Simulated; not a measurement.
# GaH₃ (triplet): inputs that go wrong at distance Ga1–H2 = 1.415 Å

2 inputs are run for GaH₃ (triplet) as typed; the log has to tell whether the result can be used and what must change.

Computed with an electronic-structure code, Gaussian basis. Level: the settings change from run to run.

13 further runs of the same task are left out: 9 that didn't finish, 4 set aside as unsound or not needed.

## 1. The geometry

The geometry derives from a PBE0/def2-TZVP stationary point (not a proven minimum). One bond is set to the value named and the two fragments are kept rigid. No spin-orbit coupling is included. The filled d shell of Ga may be among the frozen orbitals whatever the setting's name suggests; the logs give the count.

4 atoms, charge 0, spin multiplicity 3.

Atoms are counted from 1 here; the program's logs count them from 0.

Bond lengths: Ga1–H2 1.415 Å, H3–H4 0.811 Å.

## 2. Attempt 1

File in.yaml:

```yaml
crystal:
  periodic: [false, false, false]
  atoms:
    - {symbol: Ga, position_ang: [0.000000, 0.025491, -0.046431]}
    - {symbol: H, position_ang: [0.000000, -1.318494, -0.489072]}
    - {symbol: H, position_ang: [0.405418, -0.222393, 1.850445]}
    - {symbol: H, position_ang: [-0.405418, -0.222393, 1.850445]}
basis:
  gaussian: {orbitals: cc-pVDZ}
magnetization: {spin_polarized: false, initial_magnetization: 2}
correlation: {active_space: {ras: {orbitals: [2, 2, 24], electrons: 7, max_holes: 2, max_particles: 2}, fixed_orbitals: true}}
output: {forces: true}
```

On the command line:

```
> dft run in.yaml --threads 1 --pin off --events-out ev --progress --plain --max-ram 2393MiB
```

Output:

```text
Functional definition: HF
  name "HF"
  cite "Fock, Z. Phys. 61, 126 (1930) doi:10.1007/BF01340294"
  parent pbe
  exchange = exact_x
  correlation = 0
452 factors; integrals over basis functions are off by at most 9.1e-4 eV
mean field evaluation 1: about -52376.3940 eV, gradient 8.5e0 eV
mean field evaluation 2: about -52376.3975 eV, gradient 8.5e0 eV
mean field evaluation 4: about -52377.2882 eV, gradient 8.5e-1 eV
mean field evaluation 8: about -52377.3020 eV, gradient 1.3e-3 eV
mean field -52377.30202061 eV, -1924.8303466469 hartree, gradient 1.2e-6 eV, S^2 2.000000; 0 other end points of the search recorded, 0 dependent functions left out
reference -52377.30202061 eV, -1924.8303466469 hartree; 18, 16 occupied and 24, 26 virtual orbitals, 452 factors
Error: 7 electrons in 28 orbitals form no window around the highest filled level of the reference
```

It took 0.3 s on 1 thread of Arm Neoverse V2, shared host.

What is wrong: The run stopped with an error. The electron count of the restricted space is wrong. Fix: count the correlated electrons again.

## 3. Attempt 2

File in.yaml:

```yaml
crystal:
  periodic: [false, false, false]
  atoms:
    - {symbol: Ga, position_ang: [0.000000, 0.048170, -0.087741]}
    - {symbol: H, position_ang: [0.000000, -2.491558, -0.924199]}
    - {symbol: H, position_ang: [0.766118, -0.420256, 3.496786]}
    - {symbol: H, position_ang: [-0.766118, -0.420256, 3.496786]}
basis:
  gaussian: {orbitals: def2-SVPD}
magnetization: {spin_polarized: false, initial_magnetization: 2}
correlation: {method: mp2, electrons: outside_noble_gas}
output: {forces: true}
```

Same command.

Output (excerpt; [...] marks lines left out):

```text
Functional definition: HF
  name "HF"
  cite "Fock, Z. Phys. 61, 126 (1930) doi:10.1007/BF01340294"
  parent pbe
[...]
601 factors; integrals over basis functions are off by at most 5.6e-4 eV
[...]
mean field -52367.45663926 eV, -1924.4685355559 hartree, gradient 2.1e-6 eV, S^2 2.000000; 15 other end points of the search recorded, 0 dependent functions left out
[...]
unrestricted determinant -52368.13257449 eV, -1924.4933757175 hartree, S^2 2.6272
14 core orbitals not correlated: weight in the atoms' cores, before any rotation towards them, 1.000 or more for the frozen orbitals, at most 0.000 for the correlated occupied ones
reference -52367.45663926 eV, -1924.4685355559 hartree; 4, 2 occupied and 44, 46 virtual orbitals, 601 factors
second order -1.95408320 eV of doubles, -0.05305240 eV of singles
[...]
Total energy: -52369.46377486 eV, -1924.5422964287 hartree
Atom 0 at     0.000000     0.048170    -0.087741 Å, force     0.000000    -0.060388     0.101211 eV/Å
Atom 1 at     0.000000    -2.491558    -0.924199 Å, force    -0.000000     0.046623     0.017894 eV/Å
Atom 2 at     0.766118    -0.420256     3.496786 Å, force    -4.255277     0.006883    -0.059553 eV/Å
Atom 3 at    -0.766118    -0.420256     3.496786 Å, force     4.255277     0.006883    -0.059553 eV/Å
Dipole moment:     0.000000    -0.008932    -0.035060 e Å
```

Run time: 4.5 s. Hardware: 1 thread of Arm Neoverse V2, shared host.

What is wrong: The run converged, which proves nothing about the input. The coordinates are scaled by the bohr-ångström factor. The shortest distance is 1.53 Å, against 0.81 Å in the geometry of step 1. Its energy belongs to another geometry. Cure: restore the coordinates in ångström.

## 4. Summary

| attempt | level | ended | cause | time |
| --- | --- | --- | --- | --- |
| 1 | CISD/cc-pVDZ | stopped by an error | the electron count of the restricted space is wrong | 0.3 s |
| 2 | MP2 on ROHF/def2-SVPD | converged | the coordinates are scaled by the bohr-ångström factor | 4.5 s |

1 stopped by an error, 1 converged. The input that converges on a wrong geometry or spin is the dangerous one: no error points at it, so geometry and ⟨S²⟩ have to be checked.
